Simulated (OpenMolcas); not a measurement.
**Pm²⁺ among point charges: CASSCF levels and susceptibility**

How does a field of 6 point charges split the states of Pm²⁺, and what χT follows?

Program: OpenMolcas 26.06. Level of theory: state-averaged CASSCF, spin-orbit coupling by RASSI with atomic mean-field integrals. These are calculated values, not measurements, unless marked.

## (1) The atom as given

* Species: Pm²⁺ (promethium, Z = 61, 59 electrons)
* Basis: ANO-RCC-VDZP [7s6p4d2f1g], 68 functions
* Scalar Hamiltonian: DKH2, point nucleus
* Inactive shells: 1s 2s 2p 3s 3p 3d 4s 4p 4d 5s 5p
* Active space: 5 electrons in 7 orbitals (4f)
* Some configurations of this space: 4f5
* Orbitals: optimised for the highest spin of each parity, averaged over all roots

The outer shells:

4f5
```
4f [↑ ][↑ ][↑ ][↑ ][↑ ][  ][  ]
```

The ion sits among 6 point charges of -1 e arranged as an octahedron (Oh), 2.5 Å from the ion.

The work runs as a chain of OpenMolcas steps in one folder; each step below is one input file. Labels, J, g values, rates, χT and fits are worked out afterwards by a script from the matrices that RASSI stores. The input lists half of the charges; inversion (Group=XYZ) makes the rest.

## (2) One- and two-electron integrals

Contents of a.inp:

```
&GATEWAY
Coord
1

Pm 0.0 0.0 0.0
Basis=ANO-RCC-VDZP
Group=XYZ
NoMove
AngMom=0.0 0.0 0.0
AMFI
XField
3 Angstrom 0
2.500000 0.000000 0.000000 -1.000000
0.000000 2.500000 0.000000 -1.000000
0.000000 0.000000 2.500000 -1.000000
&SEWARD
```

Command:

```
OMP_NUM_THREADS=1 MOLCAS_MEM=2252 MOLCAS_PROJECT=a pymolcas a.inp > a.log
```

The program printed:

```text
Basis set label: PM.ANO-RCC...7S6P4D2F1G.

      Electronic valence basis set:
      ------------------
      Associated Effective Charge  61.000000 au
      Associated Actual Charge     61.000000 au
      Nuclear Model: Point charge

      Shell  nPrim  nBasis  Cartesian Spherical Contaminant
         s      25       7        X
         p      22       6        X
         d      15       4                 X
         f      11       2                 X
         g       4       1                 X
                  Relativistic Douglas-Kroll-Hess integrals:
                    - DKH order of Hamiltonian: 2
                    - DKH order of Properties : 0
                  Atomic mean-field integrals
```

## (3) Reference wave functions, sextets of odd parity, 21 roots

Contents of a.inp:

```
&RASSCF
FileOrb=start.orb
Symmetry=2
Spin=6
nActEl=5 0 0
Inactive=15 12
Ras2=0 7
CIRoot=21 21 1
SDav=21
CIMx=300
Iter=120 100
PrWF=0.3
OrbListing=Nothing
MaxOrb=0
>>> COPY $Project.JobIph JOB001
```

start.orb holds the contracted functions of the basis, ordered by shell, or the orbitals of the step before.

The program printed:

```text
Wave function specifications:
      -----------------------------

      Number of closed shell electrons          54
      Number of electrons in active shells       5
      Max number of holes in RAS1 space          0
      Max nr of electrons in RAS3 space          0
      Number of inactive orbitals               27
      Number of active orbitals                  7
      Number of secondary orbitals              34
      Spin quantum number                      2.5
      State symmetry                             2
Orbital specifications:
      -----------------------

      Symmetry species                           1   2
                                                ag  au
      Frozen orbitals                            0   0
      Inactive orbitals                         15  12
      Active orbitals                            0   7
      RAS1 orbitals                              0   0
      RAS2 orbitals                              0   7
      RAS3 orbitals                              0   0
      Secondary orbitals                        21  13
      Deleted orbitals                           0   0
      Number of basis functions                 36  32
      Number of CSFs                            21
      Number of root(s) required                21
      Iter CI   SX   CI       RASSCF       Energy    max ROT     max BLB   max BLB  Level Ln srch  Step   QN
          iter iter root      energy       change     param      element    value   shift minimum  type update
 Nr of preliminary CI iterations:   1
      Total energies have been shifted. Add               -10000.00 au
        1   1    8    0   -14.14174177    0.00E+00   1.40E-02   15  16 1  5.06E-02*  0.67   0.00    SX    NO
        2   1    8    0   -14.14435607   -2.61E-03*  4.47E-03   15  16 1  2.29E-02*  0.65   0.00    SX    NO
        3   1    7    0   -14.14480412   -4.48E-04*  2.59E-03   15  16 1  6.28E-03*  0.66   0.00    SX    NO
        4   1    7    0   -14.14488960   -8.55E-05* -7.94E-04   15  16 1  3.34E-03*  0.66   0.00    SX    NO
        5   1    7    0   -14.14490750   -1.79E-05* -6.00E-04   13  21 1 -9.69E-04*  0.66   0.91    QN   YES
        6   1    6    0   -14.14491224   -4.74E-06* -2.97E-04   10  20 2  2.86E-04*  0.66   1.36    QN   YES
        7   1    5    0   -14.14491266   -4.24E-07* -2.46E-05   15  16 1 -9.65E-05   0.66   1.04    QN   YES
        8   1    5    0   -14.14491267   -8.75E-09   1.20E-05   15  16 1 -3.92E-05   0.66   1.53    QN   YES
      Convergence after  8 iterations
        9   1    5    0   -14.14491267   -1.39E-09   1.20E-05   15  17 1  1.93E-06   0.66   1.53    QN   YES
      Natural orbitals and occupation numbers for root  1
      sym 2:   0.956467   0.956467   0.328933   1.000000   0.714600   0.714600   0.328933
      Natural orbitals and occupation numbers for root  2
      sym 2:   0.329021   0.956445   1.000000   0.714534   0.329021   0.956445   0.714534
      Natural orbitals and occupation numbers for root  3
      sym 2:   0.955676   0.955676   0.327424   0.716900   0.327424   0.716900   1.000000
::    RASSCF root number  1 Total energy: -10014.17302887
::    RASSCF root number  2 Total energy: -10014.17302887
::    RASSCF root number  3 Total energy: -10014.17302887
::    RASSCF root number  4 Total energy: -10014.17276358
::    RASSCF root number  5 Total energy: -10014.17276358
::    RASSCF root number  6 Total energy: -10014.17203272
::    RASSCF root number  7 Total energy: -10014.17203272
::    RASSCF root number  8 Total energy: -10014.17203272
::    RASSCF root number  9 Total energy: -10014.17150553
::    RASSCF root number 10 Total energy: -10014.17150553
::    RASSCF root number 11 Total energy: -10014.17150553
::    RASSCF root number 12 Total energy: -10014.14509511
::    RASSCF root number 13 Total energy: -10014.14496577
::    RASSCF root number 14 Total energy: -10014.14496577
::    RASSCF root number 15 Total energy: -10014.14496577
::    RASSCF root number 16 Total energy: -10014.14473145
::    RASSCF root number 17 Total energy: -10014.14473145
::    RASSCF root number 18 Total energy: -10014.14473145
::    RASSCF root number 19 Total energy: -10014.04458362
::    RASSCF root number 20 Total energy: -10014.04458362
::    RASSCF root number 21 Total energy: -10014.04458362
```

## (4) CASSCF: quartets of odd parity, 162 roots

Contents of a.inp:

```
&RASSCF
FileOrb=start.orb
Symmetry=2
Spin=4
nActEl=5 0 0
Inactive=15 12
Ras2=0 7
CIRoot=162 162 1
SDav=224
CIMx=300
Iter=120 100
PrWF=0.3
OrbListing=Nothing
MaxOrb=0
CIOnly
>>> COPY $Project.JobIph JOB002
```

The program printed:

```text
Wave function specifications:
      -----------------------------

      Number of closed shell electrons          54
      Number of electrons in active shells       5
      Max number of holes in RAS1 space          0
      Max nr of electrons in RAS3 space          0
      Number of inactive orbitals               27
      Number of active orbitals                  7
      Number of secondary orbitals              34
      Spin quantum number                      1.5
      State symmetry                             2
Orbital specifications:
      -----------------------

      Symmetry species                           1   2
                                                ag  au
      Frozen orbitals                            0   0
      Inactive orbitals                         15  12
      Active orbitals                            0   7
      RAS1 orbitals                              0   0
      RAS2 orbitals                              0   7
      RAS3 orbitals                              0   0
      Secondary orbitals                        21  13
      Deleted orbitals                           0   0
      Number of basis functions                 36  32
      Number of CSFs                           224
      Number of root(s) required               162
      Iter CI   SX   CI       RASSCF       Energy    max ROT     max BLB   max BLB  Level Ln srch  Step   QN
          iter iter root      energy       change     param      element    value   shift minimum  type update
 Nr of preliminary CI iterations:   1
        1   1    0    0-10014.03446431    0.00E+00   0.00E+00   19  32 2 -9.93E-03*  0.00   0.00    SX    NO
      Natural orbitals and occupation numbers for root  1
      sym 2:   0.732853   1.003057   0.599461   0.599461   0.732853   0.732853   0.599461
      Natural orbitals and occupation numbers for root  2
      sym 2:   0.569189   0.965758   0.836647   0.506788   0.591364   0.809435   0.720818
      Natural orbitals and occupation numbers for root  3
      sym 2:   0.723771   0.966483   0.497778   0.838046   0.574433   0.812955   0.586535
::    RASSCF root number  1 Total energy: -10014.08275423
::    RASSCF root number  2 Total energy: -10014.08265462
::    RASSCF root number  3 Total energy: -10014.08265462
::    RASSCF root number  4 Total energy: -10014.08265462
::    RASSCF root number  5 Total energy: -10014.08251099
::    RASSCF root number  6 Total energy: -10014.08251099
::    RASSCF root number  7 Total energy: -10014.08251099
::    RASSCF root number  8 Total energy: -10014.08201288
::    RASSCF root number  9 Total energy: -10014.08143855
::    RASSCF root number 10 Total energy: -10014.08143855
::    RASSCF root number 11 Total energy: -10014.08143855
::    RASSCF root number 12 Total energy: -10014.08127506
::    RASSCF root number 13 Total energy: -10014.08122177
::    RASSCF root number 14 Total energy: -10014.08122177
::    RASSCF root number 15 Total energy: -10014.08116637
::    RASSCF root number 16 Total energy: -10014.08116637
::    RASSCF root number 17 Total energy: -10014.08116637
::    RASSCF root number 18 Total energy: -10014.08104185
::    RASSCF root number 19 Total energy: -10014.08104185
::    RASSCF root number 20 Total energy: -10014.08104185
::    RASSCF root number 21 Total energy: -10014.08068043
::    RASSCF root number 22 Total energy: -10014.08065304
::    RASSCF root number 23 Total energy: -10014.08065304
::    RASSCF root number 24 Total energy: -10014.08065304
::    RASSCF root number 25 Total energy: -10014.08063022
::    RASSCF root number 26 Total energy: -10014.08063022
::    RASSCF root number 27 Total energy: -10014.08063022
::    RASSCF root number 28 Total energy: -10014.08059492
::    RASSCF root number 29 Total energy: -10014.08048362
::    RASSCF root number 30 Total energy: -10014.08048362
```

CIOnly: the orbitals of an earlier block are kept, and only the CI is solved.

## (5) Reference wave functions, doublets of odd parity, 162 roots

Contents of a.inp:

```
&RASSCF
FileOrb=start.orb
Symmetry=2
Spin=2
nActEl=5 0 0
Inactive=15 12
Ras2=0 7
CIRoot=162 162 1
SDav=490
CIMx=300
Iter=120 100
PrWF=0.3
OrbListing=Nothing
MaxOrb=0
CIOnly
>>> COPY $Project.JobIph JOB003
```

The program printed:

```text
Wave function specifications:
      -----------------------------

      Number of closed shell electrons          54
      Number of electrons in active shells       5
      Max number of holes in RAS1 space          0
      Max nr of electrons in RAS3 space          0
      Number of inactive orbitals               27
      Number of active orbitals                  7
      Number of secondary orbitals              34
      Spin quantum number                      0.5
      State symmetry                             2
Orbital specifications:
      -----------------------

      Symmetry species                           1   2
                                                ag  au
      Frozen orbitals                            0   0
      Inactive orbitals                         15  12
      Active orbitals                            0   7
      RAS1 orbitals                              0   0
      RAS2 orbitals                              0   7
      RAS3 orbitals                              0   0
      Secondary orbitals                        21  13
      Deleted orbitals                           0   0
      Number of basis functions                 36  32
      Number of CSFs                           490
      Number of root(s) required               162
      Iter CI   SX   CI       RASSCF       Energy    max ROT     max BLB   max BLB  Level Ln srch  Step   QN
          iter iter root      energy       change     param      element    value   shift minimum  type update
 Nr of preliminary CI iterations:   1
        1   1    0    0-10014.00704413    0.00E+00   0.00E+00   19  32 2 -1.26E-02*  0.00   0.00    SX    NO
      Natural orbitals and occupation numbers for root  1
      sym 2:   0.604133   0.982875   0.809189   0.475753   0.769516   0.641965   0.716569
      Natural orbitals and occupation numbers for root  2
      sym 2:   0.648542   0.983311   0.474588   0.812897   0.601308   0.714363   0.764991
      Natural orbitals and occupation numbers for root  3
      sym 2:   0.794914   0.979438   0.688357   0.655142   0.622524   0.778875   0.480749
::    RASSCF root number  1 Total energy: -10014.03725281
::    RASSCF root number  2 Total energy: -10014.03725281
::    RASSCF root number  3 Total energy: -10014.03725281
::    RASSCF root number  4 Total energy: -10014.03719723
::    RASSCF root number  5 Total energy: -10014.03719723
::    RASSCF root number  6 Total energy: -10014.03690625
::    RASSCF root number  7 Total energy: -10014.03690625
::    RASSCF root number  8 Total energy: -10014.03690625
::    RASSCF root number  9 Total energy: -10014.03678337
::    RASSCF root number 10 Total energy: -10014.03678337
::    RASSCF root number 11 Total energy: -10014.03678337
::    RASSCF root number 12 Total energy: -10014.03586465
::    RASSCF root number 13 Total energy: -10014.03586465
::    RASSCF root number 14 Total energy: -10014.03586220
::    RASSCF root number 15 Total energy: -10014.03586220
::    RASSCF root number 16 Total energy: -10014.03586220
::    RASSCF root number 17 Total energy: -10014.03585735
::    RASSCF root number 18 Total energy: -10014.03147443
::    RASSCF root number 19 Total energy: -10014.03147443
::    RASSCF root number 20 Total energy: -10014.03147443
::    RASSCF root number 21 Total energy: -10014.03115597
::    RASSCF root number 22 Total energy: -10014.03115597
::    RASSCF root number 23 Total energy: -10014.03099158
::    RASSCF root number 24 Total energy: -10014.03099158
::    RASSCF root number 25 Total energy: -10014.03099158
::    RASSCF root number 26 Total energy: -10014.03071975
::    RASSCF root number 27 Total energy: -10014.02957532
::    RASSCF root number 28 Total energy: -10014.02957532
::    RASSCF root number 29 Total energy: -10014.02957532
::    RASSCF root number 30 Total energy: -10014.02949289
```

CIOnly: the orbitals of an earlier block are kept, and only the CI is solved.

(Continued in part 2 of 2.)

Cost: the OpenMolcas run behind this needed 69 s of wall time on one thread of Arm Neoverse V2. The host was shared with other jobs, which can slow a run.
